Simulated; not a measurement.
# LuGe3O: a trial structure relaxed, part 2 of 3

The task: take a trial cell of LuGe3O to zero force and stress.

DFT PBE, scalar-relativistic, plane waves, PAW. Earlier steps stand in the parts before.

### Step 3. Coarse relaxation

Changes to input.yaml since step 2:

```diff
@@ -24 +24,6 @@
   eigenvalues: true
+relax:
+  adjacent_minimum: "off"
+  f_tol: 0.04
+  max_steps: 70
+  cell: { stress_tol: 0.4 }
```

Command:

```bash
> dft run input.yaml --threads 1 --pin off --max-ram 2560MiB --backend cpu --events-out ev --progress --plain --runs-dir out
```

Log:

```text
Warning: RAYON_NUM_THREADS=1 ignored (pool sized by the plan → 1); use --threads N
Engine: dft, aarch64-unknown-linux-gnu
Pseudopotentials: kind: paw
Pseudopotential: Lu, paw, valence charge 25, recommended cutoff 420 eV (normal), Lu.paw
Pseudopotential: Ge, paw, valence charge 14, recommended cutoff 420 eV (normal), Ge.paw
Pseudopotential: O, paw, valence charge 6, recommended cutoff 420 eV (normal), O.paw
Functional definition: PBE
  parameter kappa = 0.804
  parameter beta = 0.06672455060314922
  exchange = pbe_x(kappa = kappa, mu = beta*pi^2/3)
  correlation = pbe_c(beta = beta)
Crystal: 5 atoms, lattice volume = 87.717 Å³
Basis set: ecut = 420 eV, 1715 PW (Γ), exchange–correlation on 54×54×80 points (8 copies of the dense FFT grid, shifted against one another)
Bands: 44, of which v1, the nominal top of the filled ones, is band 37 counted from 1 (36 counted from 0)
Symmetry: 8 space group operations
Space group: P4mm (ITA 99), of the structure as read, at distance tolerance 4.4e-5 Å
k-points: 18 of 64 (time reversal used)
Non-local potential: Lu, projectors of the file, l = 0: 3, l = 1: 2, l = 2: 2, l = 3: 3
Non-local potential: Ge, projectors of the file, l = 0: 2, l = 1: 2, l = 2: 3, l = 3: 1
Non-local potential: O, projectors of the file, l = 0: 2, l = 1: 2, l = 2: 1
PAW form: soft (Blöchl's): semilocal exchange-correlation on the pseudo side does not see the compensation charge
PAW one-centre angular grid: Lu, 590 points (default); XC on 64 Gauss nodes
PAW one-centre angular grid: Ge, 590 points (default); XC on 64 Gauss nodes
PAW one-centre angular grid: O, 110 points (default); XC on 64 Gauss nodes
Initial density: superposition of atomic densities (neutral atoms: chi_scale 0, normalization atom), corrected by the library's trained network
Initial wavefunctions: pseudopotential atomic-orbital guess
Functional: x = pbe(κ = 0.804, μ = 0.2195149727645171), c = pbe(β = 0.06672455060314922)
SCF iter   1: F=—  HF=-28183.194840 eV  |F-HF|=—  |Δ(HF+E_count)|=         —  Δρ=7.69e-3  dr2=7.29e-2  ethr=1.77e-3  ⟨swp⟩=5.9  Hψ=3033  notcnv=0
preconditioner: auto → Kerker (q_TF=auto, 2.646 Å⁻¹)  [metal: Δε(μ)=0.022 eV  Ē_g=18.305 eV  σ=0.100 eV  W_gap=0.12  n_scr=28 (ndim 8)  ℏωp=33.4 eV  f_vac=0.000  D(μ)=3.94/eV (n_scr^D=36)]
SCF iter   2: F=—  HF=-28183.184093 eV  |F-HF|=—  |Δ(HF+E_count)|=   1.07e-2  Δρ=3.89e-3  dr2=2.32e-2  ethr=9.98e-5  ⟨swp⟩=2.1  Hψ=1621  notcnv=0  defer=2
SCF iter   3: F=—  HF=-28183.181219 eV  |F-HF|=—  |Δ(HF+E_count)|=   2.87e-3  Δρ=1.04e-3  dr2=1.31e-3  ethr=3.17e-5  ⟨swp⟩=2.0  Hψ=1002  notcnv=0  defer=4
SCF iter   4: F=—  HF=-28183.181089 eV  |F-HF|=—  |Δ(HF+E_count)|=   1.30e-4  Δρ=7.08e-4  dr2=5.93e-4  ethr=1.79e-6  ⟨swp⟩=3.0  Hψ=1545  notcnv=0  defer=2
SCF iter   5: F=—  HF=-28183.180672 eV  |F-HF|=—  |Δ(HF+E_count)|=   4.17e-4  Δρ=2.74e-4  dr2=1.47e-4  ethr=8.12e-7  ⟨swp⟩=2.7  Hψ=1686  notcnv=0  defer=6
SCF iter   6: F=—  HF=-28183.180629 eV  |F-HF|=—  |Δ(HF+E_count)|=   4.31e-5  Δρ=9.91e-5  dr2=1.86e-5  ethr=2.01e-7  ⟨swp⟩=2.0  Hψ=1416  notcnv=0  defer=6
SCF iter   7: F=—  HF=-28183.180635 eV  |F-HF|=—  |Δ(HF+E_count)|=   6.60e-6  Δρ=4.10e-5  dr2=2.40e-6  ethr=2.55e-8  ⟨swp⟩=2.8  Hψ=1456  notcnv=0  defer=6
SCF iter   8: F=—  HF=-28183.180635 eV  |F-HF|=—  |Δ(HF+E_count)|=   5.35e-7  Δρ=2.19e-5  dr2=7.15e-7  ethr=3.29e-9  ⟨swp⟩=2.6  Hψ=1439  notcnv=0  defer=6
SCF iter   9: F=—  HF=-28183.180635 eV  |F-HF|=—  |Δ(HF+E_count)|=   3.30e-7  Δρ=1.00e-5  dr2=1.02e-7  ethr=9.80e-10  ⟨swp⟩=3.2  Hψ=1697  notcnv=0  defer=6
SCF iter  10: F=-28183.180634 eV  HF=-28183.180634 eV  |F-HF|=1.04e-8  |Δ(HF+E_count)|=   1.78e-8  Δρ=3.50e-6  dr2=1.00e-8  ethr=1.37e-10  ⟨swp⟩=11.1  Hψ=4506  notcnv=0
SCF 1 converged in 10 iterations: F = -28183.180634 eV  dr2 = 1.00e-8
relax step   1: F+E_penalty+E_count = -28183.18063448 eV  Δ(F+E_penalty+E_count) = +0.000e0 eV  max|allowed force component| = 1.104e0 eV/Å  Δτ_max = 0.0000 Å  P = +3.803 GPa  Ω = 87.717 Å³  (10 SCF iters, dr2 threshold 1.00e-7 eV, accepted)
Crystal: 5 atoms, lattice volume = 93.510 Å³
Basis set: ecut = 420 eV, 1827 PW (Γ), exchange–correlation on 54×54×80 points (8 copies of the dense FFT grid, shifted against one another)
Initial density: handed on by an earlier stage of this run
Initial wavefunctions: those handed on with the density
iter 1 solved again at ethr=6.88e-4 eV; its pass at ethr=3.10e-3 eV (dr2=5.02e-1 eV) is discarded
SCF iter   1: F=—  HF=-28183.404716 eV  |F-HF|=—  |Δ(HF+E_count)|=         —  Δρ=1.43e-2  dr2=5.03e-1  ethr=6.88e-4  ⟨swp⟩=2.0  Hψ=5007  notcnv=0
preconditioner: auto → Kerker (q_TF=auto, 2.618 Å⁻¹)  [metal: Δε(μ)=0.081 eV  Ē_g=18.176 eV  σ=0.100 eV  W_gap=0.42  n_scr=28 (ndim 8)  ℏωp=32.4 eV  f_vac=0.000  D(μ)=4.14/eV (n_scr^D=36)]
SCF iter   2: F=—  HF=-28183.338682 eV  |F-HF|=—  |Δ(HF+E_count)|=   6.60e-2  Δρ=8.28e-3  dr2=2.34e-1  ethr=6.88e-4  ⟨swp⟩=3.0  Hψ=1080  notcnv=0
SCF iter   3: F=—  HF=-28183.311257 eV  |F-HF|=—  |Δ(HF+E_count)|=   2.74e-2  Δρ=6.74e-3  dr2=2.34e-2  ethr=3.21e-4  ⟨swp⟩=3.2  Hψ=1713  notcnv=0  defer=1
SCF iter   4: F=—  HF=-28183.314010 eV  |F-HF|=—  |Δ(HF+E_count)|=   2.75e-3  Δρ=5.08e-3  dr2=3.17e-2  ethr=3.21e-5  ⟨swp⟩=3.0  Hψ=2424  notcnv=0  defer=26
SCF iter   5: F=—  HF=-28183.308380 eV  |F-HF|=—  |Δ(HF+E_count)|=   5.63e-3  Δρ=4.55e-3  dr2=2.10e-2  ethr=3.21e-5  ⟨swp⟩=3.0  Hψ=1471  notcnv=0  defer=26
SCF iter   6: F=—  HF=-28183.303646 eV  |F-HF|=—  |Δ(HF+E_count)|=   4.73e-3  Δρ=1.39e-3  dr2=2.18e-3  ethr=2.87e-5  ⟨swp⟩=2.7  Hψ=1775  notcnv=0  defer=24
SCF iter   7: F=—  HF=-28183.303201 eV  |F-HF|=—  |Δ(HF+E_count)|=   4.45e-4  Δρ=4.85e-4  dr2=1.57e-4  ethr=2.99e-6  ⟨swp⟩=2.9  Hψ=1894  notcnv=0  defer=24
SCF iter   8: F=—  HF=-28183.303216 eV  |F-HF|=—  |Δ(HF+E_count)|=   1.51e-5  Δρ=1.92e-4  dr2=1.95e-5  ethr=2.16e-7  ⟨swp⟩=2.7  Hψ=1545  notcnv=0  defer=24
SCF iter   9: F=—  HF=-28183.303214 eV  |F-HF|=—  |Δ(HF+E_count)|=   2.49e-6  Δρ=6.64e-5  dr2=4.97e-6  ethr=2.67e-8  ⟨swp⟩=3.0  Hψ=1724  notcnv=0  defer=24
SCF iter  10: F=—  HF=-28183.303212 eV  |F-HF|=—  |Δ(HF+E_count)|=   1.70e-6  Δρ=2.28e-5  dr2=5.62e-7  ethr=6.81e-9  ⟨swp⟩=2.9  Hψ=1662  notcnv=0  defer=24
SCF iter  11: F=-28183.303212 eV  HF=-28183.303212 eV  |F-HF|=1.58e-8  |Δ(HF+E_count)|=   1.05e-7  Δρ=5.42e-6  dr2=3.42e-8  ethr=6.85e-10  ⟨swp⟩=11.8  Hψ=4747  notcnv=0
SCF 2 converged in 11 iterations: F = -28183.303212 eV  dr2 = 3.42e-8
relax step   2: F+E_penalty+E_count = -28183.30321181 eV  Δ(F+E_penalty+E_count) = -1.226e-1 eV  max|allowed force component| = 5.642e-1 eV/Å  Δτ_max = 0.0849 Å  P = -1.979 GPa  Ω = 93.510 Å³  energy of the carried Pulay correction = -5.855e-3 eV  (11 SCF iters, dr2 threshold 5.00e-7 eV, accepted)
Crystal: 5 atoms, lattice volume = 91.735 Å³
Basis set: ecut = 420 eV, 1819 PW (Γ), exchange–correlation on 54×54×80 points (8 copies of the dense FFT grid, shifted against one another)
iter 1 solved again at ethr=7.78e-5 eV; its pass at ethr=3.10e-3 eV (dr2=5.68e-2 eV) is discarded
SCF iter   1: F=—  HF=-28183.404074 eV  |F-HF|=—  |Δ(HF+E_count)|=         —  Δρ=6.09e-3  dr2=5.72e-2  ethr=7.78e-5  ⟨swp⟩=1.9  Hψ=4627  notcnv=0
preconditioner: auto → Resta (q_TF=auto, 2.626 Å⁻¹)  ε∞=4.2  [insulator: Δε(μ)=0.171 eV  Ē_g=18.197 eV  σ=0.100 eV  W_gap=0.63  n_scr=28 (ndim 8)  ℏωp=32.7 eV  f_vac=0.000  D(μ)=2.84/eV (n_scr^D=20)  ε∞_Penn≈4.2]
SCF iter   2: F=—  HF=-28183.392044 eV  |F-HF|=—  |Δ(HF+E_count)|=   1.20e-2  Δρ=2.77e-3  dr2=1.27e-2  ethr=7.78e-5  ⟨swp⟩=3.0  Hψ=1238  notcnv=0
SCF iter   3: F=—  HF=-28183.389956 eV  |F-HF|=—  |Δ(HF+E_count)|=   2.09e-3  Δρ=1.02e-3  dr2=7.22e-4  ethr=1.74e-5  ⟨swp⟩=3.0  Hψ=1726  notcnv=0
SCF iter   4: F=—  HF=-28183.389927 eV  |F-HF|=—  |Δ(HF+E_count)|=   2.91e-5  Δρ=6.58e-4  dr2=3.17e-4  ethr=9.89e-7  ⟨swp⟩=3.0  Hψ=2067  notcnv=0
SCF iter   5: F=—  HF=-28183.389843 eV  |F-HF|=—  |Δ(HF+E_count)|=   8.36e-5  Δρ=3.31e-4  dr2=9.65e-5  ethr=4.34e-7  ⟨swp⟩=3.0  Hψ=1719  notcnv=0
SCF iter   6: F=—  HF=-28183.389812 eV  |F-HF|=—  |Δ(HF+E_count)|=   3.14e-5  Δρ=1.17e-4  dr2=8.03e-6  ethr=1.32e-7  ⟨swp⟩=2.4  Hψ=1588  notcnv=0
SCF iter   7: F=—  HF=-28183.389811 eV  |F-HF|=—  |Δ(HF+E_count)|=   9.26e-7  Δρ=3.77e-5  dr2=9.30e-7  ethr=1.10e-8  ⟨swp⟩=3.1  Hψ=1690  notcnv=0
SCF iter   8: F=-28183.389811 eV  HF=-28183.389811 eV  |F-HF|=6.49e-8  |Δ(HF+E_count)|=   3.39e-7  Δρ=1.18e-5  dr2=7.33e-8  ethr=6.85e-10  ⟨swp⟩=9.8  Hψ=5050  notcnv=0
SCF 3 converged in 8 iterations: F = -28183.389811 eV  dr2 = 7.33e-8
relax step   3: F+E_penalty+E_count = -28183.38981058 eV  Δ(F+E_penalty+E_count) = -8.660e-2 eV  max|allowed force component| = 4.056e-1 eV/Å  Δτ_max = 0.0505 Å  P = -0.374 GPa  Ω = 91.735 Å³  energy of the carried Pulay correction = -4.101e-3 eV  (8 SCF iters, dr2 threshold 5.00e-7 eV, accepted)
[... from here on, the SCF cycles and remarks between the steps are left out ...]
relax step   4: F+E_penalty+E_count = -28183.33029551 eV  Δ(F+E_penalty+E_count) = +5.952e-2 eV  max|allowed force component| = 2.861e0 eV/Å  Δτ_max = 0.1423 Å  P = +4.490 GPa  Ω = 89.839 Å³  energy of the carried Pulay correction = -2.188e-3 eV  (8 SCF iters, dr2 threshold 5.00e-7 eV, rejected (line search))
relax step   5: F+E_penalty+E_count = -28183.47418347 eV  Δ(F+E_penalty+E_count) = -8.437e-2 eV  max|allowed force component| = 2.652e-1 eV/Å  Δτ_max = 0.0688 Å  P = -0.423 GPa  Ω = 92.054 Å³  energy of the carried Pulay correction = -4.418e-3 eV  (12 SCF iters, accepted)
relax step   6: F+E_penalty+E_count = -28183.54644038 eV  Δ(F+E_penalty+E_count) = -7.226e-2 eV  max|allowed force component| = 2.830e-1 eV/Å  Δτ_max = 0.0479 Å  P = +0.533 GPa  Ω = 91.802 Å³  energy of the carried Pulay correction = -4.167e-3 eV  (8 SCF iters, dr2 threshold 5.00e-7 eV, accepted)
relax step   7: F+E_penalty+E_count = -28183.65759744 eV  Δ(F+E_penalty+E_count) = -1.112e-1 eV  max|allowed force component| = 1.158e0 eV/Å  Δτ_max = 0.0480 Å  P = +0.885 GPa  Ω = 91.837 Å³  energy of the carried Pulay correction = -4.203e-3 eV  (10 SCF iters, dr2 threshold 5.00e-7 eV, accepted)
relax step   8: F+E_penalty+E_count = -28183.79594509 eV  Δ(F+E_penalty+E_count) = -1.383e-1 eV  max|allowed force component| = 1.009e0 eV/Å  Δτ_max = 0.1011 Å  P = +1.423 GPa  Ω = 90.864 Å³  energy of the carried Pulay correction = -3.228e-3 eV  (10 SCF iters, dr2 threshold 5.00e-7 eV, accepted)
relax step   9: F+E_penalty+E_count = -28183.73668874 eV  Δ(F+E_penalty+E_count) = +5.926e-2 eV  max|allowed force component| = 2.152e0 eV/Å  Δτ_max = 0.1948 Å  P = +1.879 GPa  Ω = 88.003 Å³  energy of the carried Pulay correction = -2.978e-4 eV  (9 SCF iters, dr2 threshold 5.00e-7 eV, rejected (line search))
relax step  10: F+E_penalty+E_count = -28183.89768847 eV  Δ(F+E_penalty+E_count) = -1.017e-1 eV  max|allowed force component| = 3.311e-1 eV/Å  Δτ_max = 0.0896 Å  P = +0.888 GPa  Ω = 89.797 Å³  energy of the carried Pulay correction = -2.146e-3 eV  (11 SCF iters, accepted)
relax step  11: F+E_penalty+E_count = -28183.94749357 eV  Δ(F+E_penalty+E_count) = -4.981e-2 eV  max|allowed force component| = 2.518e-1 eV/Å  Δτ_max = 0.0659 Å  P = -0.380 GPa  Ω = 90.446 Å³  energy of the carried Pulay correction = -2.806e-3 eV  (8 SCF iters, dr2 threshold 5.00e-7 eV, accepted)
relax step  12: F+E_penalty+E_count = -28183.99168814 eV  Δ(F+E_penalty+E_count) = -4.419e-2 eV  max|allowed force component| = 3.750e-1 eV/Å  Δτ_max = 0.1430 Å  P = -1.776 GPa  Ω = 90.657 Å³  energy of the carried Pulay correction = -3.019e-3 eV  (9 SCF iters, dr2 threshold 5.00e-7 eV, accepted)
relax step  13: F+E_penalty+E_count = -28184.05359100 eV  Δ(F+E_penalty+E_count) = -6.190e-2 eV  max|allowed force component| = 3.573e-1 eV/Å  Δτ_max = 0.1952 Å  P = +0.144 GPa  Ω = 87.937 Å³  energy of the carried Pulay correction = -2.292e-4 eV  (11 SCF iters, dr2 threshold 5.00e-7 eV, accepted)
relax step  14: F+E_penalty+E_count = -28184.10499535 eV  Δ(F+E_penalty+E_count) = -5.140e-2 eV  max|allowed force component| = 1.211e-1 eV/Å  Δτ_max = 0.1547 Å  P = +0.452 GPa  Ω = 87.424 Å³  energy of the carried Pulay correction = +3.062e-4 eV  (10 SCF iters, dr2 threshold 5.00e-7 eV, accepted)
relax step  15: F+E_penalty+E_count = -28184.11069549 eV  Δ(F+E_penalty+E_count) = -5.700e-3 eV  max|allowed force component| = 6.913e-2 eV/Å  Δτ_max = 0.0137 Å  P = +0.076 GPa  Ω = 87.729 Å³  energy of the carried Pulay correction = -1.210e-5 eV  (7 SCF iters, dr2 threshold 5.00e-7 eV, accepted)
relax step  16: F+E_penalty+E_count = -28184.11115934 eV  Δ(F+E_penalty+E_count) = -4.639e-4 eV  max|allowed force component| = 1.384e-2 eV/Å  Δτ_max = 0.0191 Å  P = -0.007 GPa  Ω = 87.772 Å³  energy of the carried Pulay correction = -5.687e-5 eV  (8 SCF iters, dr2 threshold 2.99e-7 eV, accepted)
relax step  17: F+E_penalty+E_count = -28184.17027907 eV  Δ(F+E_penalty+E_count) = -5.912e-2 eV  max|allowed force component| = 1.696e-2 eV/Å  Δτ_max = 0.0000 Å  P = +0.897 GPa  Ω = 87.772 Å³  stress off target by 1.39e0 GPa  SCF on the basis re-selected at this cell (its energy is not comparable with the rows above)  (9 SCF iters)
relax step  18: F+E_penalty+E_count = -28184.17873800 eV  Δ(F+E_penalty+E_count) = -8.459e-3 eV  max|allowed force component| = 2.252e-2 eV/Å  Δτ_max = 0.0305 Å  P = -0.154 GPa  Ω = 89.183 Å³  energy of the carried Pulay correction = -1.641e-3 eV  (9 SCF iters, dr2 threshold 5.00e-7 eV, accepted)
iter 1 solved again at ethr=6.69e-8 eV; its pass at ethr=3.10e-3 eV (dr2=4.88e-5 eV) is discarded
SCF iter   1: F=—  HF=-28184.178392 eV  |F-HF|=—  |Δ(HF+E_count)|=         —  Δρ=6.79e-4  dr2=1.03e-5  ethr=6.69e-8  ⟨swp⟩=4.9  Hψ=6157  notcnv=0
preconditioner: auto → Kerker (q_TF=auto, 2.639 Å⁻¹)  [metal: Δε(μ)=0.022 eV  Ē_g=18.437 eV  σ=0.100 eV  W_gap=0.12  n_scr=26 (ndim 8)  ℏωp=33.1 eV  f_vac=0.000  D(μ)=2.18/eV (n_scr^D=18)]
SCF iter   2: F=—  HF=-28184.180019 eV  |F-HF|=—  |Δ(HF+E_count)|=   1.63e-3  Δρ=3.45e-4  dr2=2.76e-6  ethr=1.41e-8  ⟨swp⟩=2.0  Hψ=1253  notcnv=0
SCF iter   3: F=—  HF=-28184.180524 eV  |F-HF|=—  |Δ(HF+E_count)|=   5.05e-4  Δρ=6.28e-5  dr2=8.08e-7  ethr=3.79e-9  ⟨swp⟩=2.0  Hψ=1258  notcnv=0
SCF iter   4: F=—  HF=-28184.180536 eV  |F-HF|=—  |Δ(HF+E_count)|=   1.22e-5  Δρ=3.70e-6  dr2=1.03e-8  ethr=1.11e-9  ⟨swp⟩=2.0  Hψ=1118  notcnv=0
SCF iter   5: F=—  HF=-28184.180536 eV  |F-HF|=—  |Δ(HF+E_count)|=   1.06e-8  Δρ=2.66e-6  dr2=4.50e-9  ethr=4.38e-12  ⟨swp⟩=7.4  Hψ=4476  notcnv=0
SCF iter   6: F=-28184.180536 eV  HF=-28184.180536 eV  |F-HF|=2.80e-10  |Δ(HF+E_count)|=   6.64e-9  Δρ=9.10e-7  dr2=8.27e-10  ethr=4.38e-12  ⟨swp⟩=5.4  Hψ=3475  notcnv=0
SCF 19 converged in 6 iterations: F = -28184.180536 eV  dr2 = 8.27e-10
relax step  19: F+E_penalty+E_count = -28184.18053641 eV  Δ(F+E_penalty+E_count) = -1.798e-3 eV  max|allowed force component| = 2.313e-2 eV/Å  Δτ_max = 0.0000 Å  P = -0.150 GPa  Ω = 89.183 Å³  stress off target by 3.92e-1 GPa  SCF on the basis re-selected at this cell (its energy is not comparable with the rows above)  (6 SCF iters)
basis re-selected at this cell: Δ(F+E_penalty+E_count) = -1.798e-3 eV, ΔP = +0.004 GPa vs the last step (what re-selecting the basis moved, of the pressure what is left beyond the Pulay correction that the steps carried, after the strain that the cell walked since its last selection, with what the two solves' SCF thresholds leave and, on support functions, any second-order correction that the steps lacked; it is no measure of the basis error at this ecutwfc). This SCF's stress stands 3.92e-1 GPa from its target on what of the cell is left free (relax.cell.stress_tol is 4.00e-1 GPa) and its largest allowed force component is 2.31e-2 eV/Å (relax.f_tol is 4.00e-2 eV/Å): within both
SCF converged after 6 iterations
Free energy (F): -28184.180536 eV
Harris-Foulkes:  -28184.180536 eV  (|F-HF|=2.80e-10)
Internal energy: -28184.169611 eV  (E = F + TS)
E sigma→0 (E₀):  -28184.175073 eV
Entropy (-TS):   -0.010926 eV (-2.185 meV/atom)
Fermi energy:    12.352238 eV
--- Per-component energies (eV) ---
  E_band       = -319.093040
  E_kinetic    = 923.776813
  E_local      = -13317.405397  (includes V_loc(G=0)·N_el)
  E_nonlocal   = 1872.169112
  E_hartree    = 5676.480967
  E_xc         = -518.721778
  E_vxc        = -546.143296  (∫ρ·V_xc dr)
  E_paw        = -13582.528495  (= ΣΔE_a)
  E_vpaw       = -604.456507  (= ΣTr[D̂ρ^β])
  E_aug_tail   = 0.003261  (compensation charges beyond the density's cutoff)
  E_ewald      = -9237.944094
  E_smearing   = -0.010926  (= −TS)
  E_closure    = 0.000000  (closes the sum)
  Σ components = -28184.180536   (vs F -28184.180536, Δ=0.00e0)
--- Forces (eV/Å), atoms counted from 1 ---
  atom   1  Lu     0.00000000     0.00000000    -0.00128085
  atom   2  Ge    -0.00000000    -0.00000000     0.00243872
  atom   3  Ge     0.00000000    -0.00000000     0.00243872
  atom   4  Ge    -0.00000000    -0.00000000     0.01953363
  atom   5  O     -0.00000000    -0.00000000    -0.02312829
  max |Σ_I F_I| component: 1.93e-6 eV/Å
--- Stress (GPa, compression-positive) ---
       -0.029516      -0.000000       0.000000
       -0.000000      -0.029516       0.000000
        0.000000       0.000000      -0.392262
  P = ⅓ Tr σ = -0.1504 GPa (-1.504 kbar)
--- Band table (eV; the first three rows and the last of 18) ---
  k-point 0: bands = ["-44.3514", "-15.0346", "-15.0346", "-14.9817", "-12.4732", "-12.3431", "-12.3431", "-12.2986", "-12.2929", "-12.2785", "-12.2656", "-12.2497", "-12.2262", "-12.2262", "-12.2122", "-12.1767", "-12.1731", "-12.1731", "-12.1389", "-6.8315", "2.0816", "5.0619", "5.7477", "6.2509", "6.2509", "6.8673", "6.8756", "6.8756", "6.8772", "6.8963", "6.9227", "6.9227", "7.3419", "11.7935", "11.7935", "12.4942", "14.0846", "14.1101", "14.1573", "14.1573", "14.2556", "14.8725", "14.8998", "14.8998"]
  k-point 1: bands = ["-44.3512", "-15.0351", "-15.0351", "-14.9982", "-12.4399", "-12.3343", "-12.3343", "-12.3057", "-12.2966", "-12.2792", "-12.2622", "-12.2517", "-12.2363", "-12.2363", "-12.2122", "-12.1745", "-12.1704", "-12.1704", "-12.1403", "-6.8116", "1.7053", "4.7841", "5.9757", "6.4502", "6.4502", "6.8797", "6.8797", "6.8910", "6.8949", "6.9188", "6.9188", "6.9378", "8.6597", "11.0264", "11.0264", "11.5090", "11.5824", "13.1283", "13.1283", "14.2854", "14.8037", "16.8894", "16.8894", "16.9851"]
  k-point 2: bands = ["-44.3511", "-15.0356", "-15.0356", "-15.0146", "-12.3940", "-12.3310", "-12.3232", "-12.3232", "-12.2943", "-12.2795", "-12.2589", "-12.2539", "-12.2488", "-12.2488", "-12.2122", "-12.1723", "-12.1677", "-12.1677", "-12.1418", "-6.7912", "1.3300", "4.8975", "6.2209", "6.7056", "6.7056", "6.8771", "6.8771", "6.8914", "6.8935", "6.9015", "6.9015", "7.0828", "8.8130", "10.2961", "10.3944", "10.3944", "12.6126", "12.6126", "12.7122", "14.4889", "14.9475", "17.0014", "18.2488", "18.2488"]
  k-point 17: bands = ["-44.3508", "-15.0460", "-15.0460", "-15.0058", "-12.3964", "-12.3358", "-12.3358", "-12.3066", "-12.2820", "-12.2694", "-12.2686", "-12.2686", "-12.2488", "-12.2488", "-12.2075", "-12.1783", "-12.1655", "-12.1519", "-12.1519", "-6.7342", "2.5763", "3.4611", "3.4611", "6.8754", "6.8754", "6.8856", "6.8882", "6.8946", "6.8950", "6.8950", "7.6734", "7.6734", "8.7931", "10.3824", "11.2734", "11.2734", "12.2341", "12.5018", "15.4628", "15.9478", "16.3916", "16.4617", "16.4617", "17.1183"]
--- Relaxed structure (17 steps of the walk, 15 accepted, 2 SCFs on fresh bases) ---
  F+E_penalty+E_count = -28184.18053641 eV   max|allowed force component| = 2.313e-2 eV/Å   (the final SCF, on the basis selected at the relaxed cell)
  cell:  # Å, volume = 89.1831 Å³
    - [4.543407544030976, -2.1797141178186116e-35, 3.051599764946056e-33]
    - [-2.1797141178186116e-35, 4.543407544030976, 0.0]
    - [4.1113122041814605e-33, 0.0, 4.320352233354452]
  atoms:
    - { symbol: Lu, position: [0.5, 0.5, 0.6930040074012634] }
    - { symbol: Ge, position: [0.5, 3.3409558876152446e-52, 0.21386989618057947] }
    - { symbol: Ge, position: [3.7102075814914664e-34, 0.5, 0.21386989618057942] }
    - { symbol: Ge, position: [-1.3883357401710003e-33, -1.5442672768404087e-84, 0.6204273036694502] }
    - { symbol: O, position: [1.1130622744474397e-33, -1.9303340960505108e-85, 0.05922885656812759] }
```

Wall time 3.6 min (1 thread of Arm Neoverse V1, shared host); peak memory 0.37 GiB.

Relaxation path:

```
step  E - E(step 1) (eV/cell)  largest force component (eV/Å)  pressure (GPa)  volume (Å³)
   1                   0.0000                          1.1039            3.80        87.72
   2                  -0.1226                          0.5642           -1.98        93.51
   3                  -0.2092                          0.4056           -0.37        91.73
   4                  -0.1497                          2.8612            4.49        89.84
   5                  -0.2935                          0.2652           -0.42        92.05
   6                  -0.3658                          0.2830            0.53        91.80
   7                  -0.4770                          1.1584            0.88        91.84
   8                  -0.6153                          1.0094            1.42        90.86
   9                  -0.5561                          2.1520            1.88        88.00
  10                  -0.7171                          0.3311            0.89        89.80
  11                  -0.7669                          0.2518           -0.38        90.45
  12                  -0.8111                          0.3750           -1.78        90.66
  13                  -0.8730                          0.3573            0.14        87.94
  14                  -0.9244                          0.1211            0.45        87.42
  15                  -0.9301                          0.0691            0.08        87.73
  16                  -0.9305                          0.0138           -0.01        87.77
  17                  -0.9896                          0.0170            0.90        87.77
  18                  -0.9981                          0.0225           -0.15        89.18
  19                  -0.9999                          0.0231           -0.15        89.18
```

Step 1 is the start. Steps 17, 19 each repeat the geometry before them on a plane-wave basis chosen anew, so the energy can jump there without any move. Steps 4, 9 were tried and not accepted.

|  | before | after | change |
| --- | --- | --- | --- |
| a (Å) | 4.023 | 4.543 | +12.9 % |
| b (Å) | 4.023 | 4.543 | +12.9 % |
| c (Å) | 5.420 | 4.320 | -20.3 % |
| volume (Å³/atom) | 17.54 | 17.84 | +1.7 % |
| shortest distance (Å) | 2.268 | 1.896 | -16.4 % |
| space group (0.01 Å) | P4mm | P4mm | same |

The run keeps the 8 symmetry operations of the start, so it could not have lowered the symmetry.

[end of part 2 of 3]
